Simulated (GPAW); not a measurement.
The system is TiTeS.

```
Te Ti S
1.0
     3.60350    0.00000    0.00000
    -1.80175    3.12072    0.00000
     0.00000    0.00000    6.52559
Te Ti S
1 1 1
Direct
  0.00000 0.00000 0.74701
  0.33333 0.66667 0.03327
  0.66667 0.33333 0.21972
```

The cell comes from a database or a generator and needn't be the stable form of this composition.

| Property | Result |
| --- | --- |
| Program | GPAW 26.7.0 |
| Task | single point |
| Functional | PBEsol |
| Potentials or basis | PAW data sets generated in the run's folder for this functional |
| Cutoff | 600 eV |
| Basis | pw |
| k mesh | 9 × 9 × 4 |
| Occupations | fermi-dirac, width 0.05 eV |
| Spin | no spin polarisation |

On this cell: pressure -2.8 GPa; largest force 0.152 eV/Å; band gap on the k mesh none (metal or under the smearing width).

The same run follows on a disturbed copy (atoms moved at random, drawn with an rms of 0.05 Å):

```xyz
3
Lattice="3.6035 0.0000 0.0000 -1.8018 3.1207 0.0000 0.0000 0.0000 6.5256" Properties=species:S:1:pos:R:3 pbc="T T T"
Te   -0.0246   -0.0137    4.8069
Ti   -0.0230    2.0970    0.2237
S     1.7964    1.0382    1.3891
```

Task: What does the disturbed cell give?

Result: The energy (extrapolated to zero smearing) moves by +8.8 meV/atom; pressure -3.2 GPa; largest force 0.733 eV/Å; band gap on the k mesh none (metal or under the smearing width).

Forces on the atoms (eV/Å):
```
Te   0.023  0.040  0.573
Ti   0.077 -0.110 -0.720
S   -0.101  0.070  0.148
```

Stress tensor (GPa, compression positive):
```
-3.39  0.19 -0.34
 0.19 -3.12  0.01
-0.34  0.01 -2.97
```

Caveats: this functional lacks dispersion, which binds the layers, so the pressure and a relaxed spacing across them are unreliable (some runs).

Of two timed runs behind this (PBEsol single point; inputs of 3 atoms), the shorter took 48 s of wall time and the longer 3 min, on one thread of Arm Neoverse V2. The hosts were shared with other jobs, which can slow a run.
